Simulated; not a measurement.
# The Tc-Mo system: small convex hull from a Python script

A script is to give a small convex hull; the system is the Tc-Mo system.

Computed with an electronic-structure code through its Python package. Level of theory: DFT LDA, plane waves, PAW.

### Step 1. The system

TcMo Cmmm: Symmetry: Cmmm, No. 65, orthorhombic system. Conventional cell: a = 3.098 Å, b = 4.481 Å, c = 4.422 Å, α = 90.00°, β = 90.00°, γ = 90.00°. Around Tc (site symmetry mmm) lie 8 Mo at 2.70 to 3.15 Å and 6 Tc at 2.72 to 3.10 Å. Around Mo (site symmetry mmm) lie 8 Tc at 2.70 to 3.15 Å and 6 Mo at 2.72 to 3.10 Å.

Tc3Mo Pm-3m: Symmetry: Pm-3m, No. 221, cubic system. Conventional cell: a = 3.914 Å, b = 3.914 Å, c = 3.914 Å, α = 90.00°, β = 90.00°, γ = 90.00°. Around Tc (site symmetry 4/mmm) lie 8 Tc at 2.77 Å and 4 Mo at 2.77 Å. Around Mo (site symmetry m-3m) lie 12 Tc at 2.77 Å.

Tc P6_3/mmc: It takes space group P6_3/mmc (No. 194, hexagonal). The conventional cell has a = 2.740 Å, b = 2.740 Å, c = 4.398 Å, α = 90.00°, β = 90.00°, γ = 120.00°. Around Tc (site symmetry -6m2) lie 12 Tc at 2.71 to 2.74 Å.

Mo Im-3m: It takes space group Im-3m (No. 229, cubic). Conventional cell: a = 3.147 Å, b = 3.147 Å, c = 3.147 Å, α = 90.00°, β = 90.00°, γ = 90.00°. Mo (site symmetry m-3m) is surrounded by 8 Mo at 2.73 Å.

The script holds or builds the structure itself.

### Step 2. The script

hull_tcmo.py reads:

```python
from collections import Counter

import dft as az
import matplotlib.pyplot as plt
import numpy as np
from tabulate import tabulate

PHASES = {
    "TcMo Cmmm": (
        [(1.549051, -2.240362, 0.0), (1.549051, 2.240362, 0.0), (0.0, 0.0, 4.422491)],
        [
            ("Tc", (0.5, 0.5, 0.5)),
            ("Mo", (0.0, 0.0, 0.0)),
        ],
    ),
    "Tc3Mo Pm-3m": (
        [(3.914319, 0.0, 0.0), (0.0, 3.914319, 0.0), (0.0, 0.0, 3.914319)],
        [
            ("Tc", (0.0, 0.5, 0.5)),
            ("Tc", (0.5, 0.0, 0.5)),
            ("Tc", (0.5, 0.5, 0.0)),
            ("Mo", (0.0, 0.0, 0.0)),
        ],
    ),
    "Tc": (
        [(2.74, 0.0, 0.0), (-1.37, 2.37291, 0.0), (0.0, 0.0, 4.398)],
        [
            ("Tc", (1 / 3, 2 / 3, 0.25)),
            ("Tc", (2 / 3, 1 / 3, 0.75)),
        ],
    ),
    "Mo": (
        [(-1.573415, 1.573415, 1.573415), (1.573415, -1.573415, 1.573415), (1.573415, 1.573415, -1.573415)],
        [
            ("Mo", (0.0, 0.0, 0.0)),
        ],
    ),
}


def build(vectors, sites):
    crystal = az.Crystal(lattice=az.Lattice.of(vectors))
    for symbol, position in sites:
        crystal = crystal.atom(symbol, position)
    return crystal


def compute(name, crystal):
    calc = (
        crystal.calculation()
        .functional("LDA")
        .eigensolver("auto")
        .basis(600)
        .kpoints(spacing=0.3)
        .occupations("cold", width=0.05)
    )
    calc = calc.relax(force_tolerance=0.02, fix_cell=["shape"])
    return calc.run(threads=1)


def counts(outcome):
    return Counter(site.symbol for site in outcome.lattice.sites)

def formation_energy(outcome, mu):
    n = counts(outcome)
    return (outcome.report["energy_sigma0_ev"] - sum(k * mu[element] for element, k in n.items())) / sum(n.values())


def main() -> None:
    phases = {name: build(*cell) for name, cell in PHASES.items()}

    done = {name: compute(name, crystal) for name, crystal in phases.items()}

    references = {"Tc": "Tc", "Mo": "Mo"}
    mu = {element: done[name].report["energy_sigma0_ev"] / len(done[name].lattice.sites) for element, name in references.items()}
    points = sorted((counts(o)["Mo"] / len(o.lattice.sites), formation_energy(o, mu), name) for name, o in done.items())

    hull = []
    for x, e, _ in points:
        while len(hull) > 1 and (hull[-1][0] - hull[-2][0]) * (e - hull[-2][1]) - (hull[-1][1] - hull[-2][1]) * (x - hull[-2][0]) <= 0:
            hull.pop()
        hull.append((x, e))
    rows = [(name, x, e, e - np.interp(x, *zip(*hull))) for x, e, name in points]
    print(tabulate(rows, headers=["phase", "x(Mo)", "E_form (eV/atom)", "above hull (eV/atom)"], floatfmt=".4f", tablefmt="rst"))
    print("on the hull of these phases:", ", ".join(row[0] for row in rows if row[3] < 1e-6))
    stable = [row for row in rows if row[3] < 1e-6]
    plt.figure(figsize=(4.5, 3.2))
    plt.plot([row[1] for row in stable], [row[2] for row in stable], "k-o")
    plt.plot([row[1] for row in rows], [row[2] for row in rows], "r.")
    plt.xlabel("fraction of Mo")
    plt.ylabel("formation energy (eV/atom)")
    plt.tight_layout()
    plt.savefig("hull.png", dpi=100)


if __name__ == "__main__":
    main()
```

### Step 3. The input behind the calls

The engine receives this input (first run):

```yaml
crystal:
  lattice:
    - [1.549051, -2.240362, 0.0]
    - [1.549051, 2.240362, 0.0]
    - [0.0, 0.0, 4.422491]
  atoms:
    - { symbol: Tc, position: [0.5, 0.5, 0.5] }
    - { symbol: Mo, position: [0.0, 0.0, 0.0] }
basis:
  ecutwfc: 600.0
kpoints:
  mp_grid:
    kspacing: 0.3
hamiltonian:
  xc: lda
scf:
  occupations:
    method: cold
    width: 0.05
  eigensolver:
    kind: auto
relax:
  f_tol: 0.02
  cell:
    fix: [shape]
```

### Step 4. Running it

Command:

```bash
$ python hull_tcmo.py
```

Output:

```text
===========  =======  ==================  ======================
phase          x(Mo)    E_form (eV/atom)    above hull (eV/atom)
===========  =======  ==================  ======================
Tc            0.0000              0.0000                  0.0000
Tc3Mo Pm-3m   0.2500              0.1082                  0.1082
TcMo Cmmm     0.5000              0.1062                  0.1062
Mo            1.0000              0.0000                  0.0000
===========  =======  ==================  ======================
on the hull of these phases: Tc, Mo
```

Run time: 52 s. Hardware: 1 thread of Arm Neoverse V1, shared host; peak memory 0.49 GiB.

Lines on the test bed's own set-up are left out of the output.

### Step 5. The runs side by side

From the records of these 4 runs:

| run | system | space group at the end | energy (eV/atom) | from the elements (meV/atom) | final volume (Å³/atom) | pressure (GPa) | SCF cycles in all | CPU time (s) |
| --- | --- | --- | --- | --- | --- | --- | --- | --- |
| 1 | TcMo (2 atoms) | Cmmm | -5061.9571 | 106.2 | 14.47 | 0.00 | 35 | 20 |
| 2 | Tc3Mo (4 atoms) | Pm-3m | -5171.5631 | 108.2 | 14.15 | 0.01 | 35 | 20 |
| 3 | Tc (2 atoms) | P6_3/mmc | -5281.2793 | 0.0 | 13.78 | -0.02 | 24 | 6.8 |
| 4 | Mo (1 atom) | Im-3m | -4842.8472 | 0.0 | 15.03 | -0.01 | 24 | 3.7 |

Energies are extrapolated to zero smearing width, as in the script. Totals carry meaning only in balanced differences at one level of theory.

### Step 6. How the relaxation of run 1 went

Relaxation path:

```
step  E - E(step 1) (eV/cell)  largest force component (eV/Å)  pressure (GPa)  volume (Å³)
   1                   0.0000                          0.0000          -16.35        30.70
   2                   0.1584                          0.0000           34.91        26.42
   3                  -0.0925                          0.0000           -2.69        29.19
   4                  -0.0947                          0.0000            0.29        28.91
   5                  -0.0947                          0.0000            0.00        28.94
   6                  -0.0946                          0.0000            0.00        28.94
```

Step 1 is the start. Step 6 repeats the geometry before it on a plane-wave basis chosen anew for that cell, so its energy need not be comparable with the rows above. Step 2 was tried and not accepted.

Lengths and angles in the start's conventional setting:

|  | before | after | change |
| --- | --- | --- | --- |
| a (Å) | 3.098 | 3.038 | -1.9 % |
| b (Å) | 4.481 | 4.393 | -1.9 % |
| c (Å) | 4.422 | 4.336 | -1.9 % |
| volume (Å³/atom) | 15.35 | 14.47 | -5.7 % |
| shortest distance (Å) | 2.700 | 2.647 | -1.9 % |
| space group (0.01 Å) | Cmmm | Cmmm | same |

Forces and stress were held to the start's 8 operations: a distortion of lower symmetry was not tested.

### Step 7. Path of the relaxation of run 3

Relaxation path:

| step | energy from step 1 (eV/cell) | largest force component (eV/Å) | pressure (GPa) | volume (Å³) |
| --- | --- | --- | --- | --- |
| 1 | 0.0000 | 0.0000 | -11.56 | 28.59 |
| 2 | 0.0638 | 0.0000 | 22.51 | 26.02 |
| 3 | -0.0382 | 0.0000 | -1.28 | 27.66 |
| 4 | -0.0386 | 0.0000 | -0.02 | 27.56 |
| 5 | -0.0385 | 0.0000 | -0.02 | 27.56 |

Step 1 is the start. Step 5 repeats the geometry before it on a plane-wave basis chosen anew for that cell, so its energy need not be comparable with the rows above. Step 2 was tried and not accepted.

|  | before | after | change |
| --- | --- | --- | --- |
| a (Å) | 2.740 | 2.707 | -1.2 % |
| b (Å) | 2.740 | 2.707 | -1.2 % |
| c (Å) | 4.398 | 4.344 | -1.2 % |
| volume (Å³/atom) | 14.30 | 13.78 | -3.6 % |
| shortest distance (Å) | 2.709 | 2.676 | -1.2 % |
| space group (0.01 Å) | P6_3/mmc | P6_3/mmc | same |

Forces and stress were held to the start's 24 operations: a distortion of lower symmetry was not tested.

### Step 8. Outcome

| quantity | value |
| --- | --- |
| on the hull of these phases | Tc, Mo |
| runs compared | 4 |
| energy of TcMo (run 1) from the elements | 106 meV/atom |
| energy of Tc3Mo (run 2) from the elements | 108 meV/atom |

Among these few phases the hull runs through Tc, Mo; other phases, not tried, may lie lower. No cell tried lies below the elements: the best, TcMo, is 106 meV/atom above them. Temperature and entropy of mixing are left out. In run 1, over 3 moves the cell shrank by 5.7 % in volume, and the space group stayed Cmmm. In run 3, the volume shrank by 3.6 % over 2 moves, and the space group stayed P6_3/mmc. Caveats:
- For the metals among these cells the mesh is coarse, so their volumes and pressures are rough.
- Atoms and volume are relaxed with the cell's shape held, which in cells of lower than cubic symmetry can hide stresses and shift volumes.
- Differences under about 40 meV an atom lie within the error of mesh and functional, so such verdicts may flip; only the cells listed enter the hull. Whether this is the phase that is stable at ambient conditions was not tested.
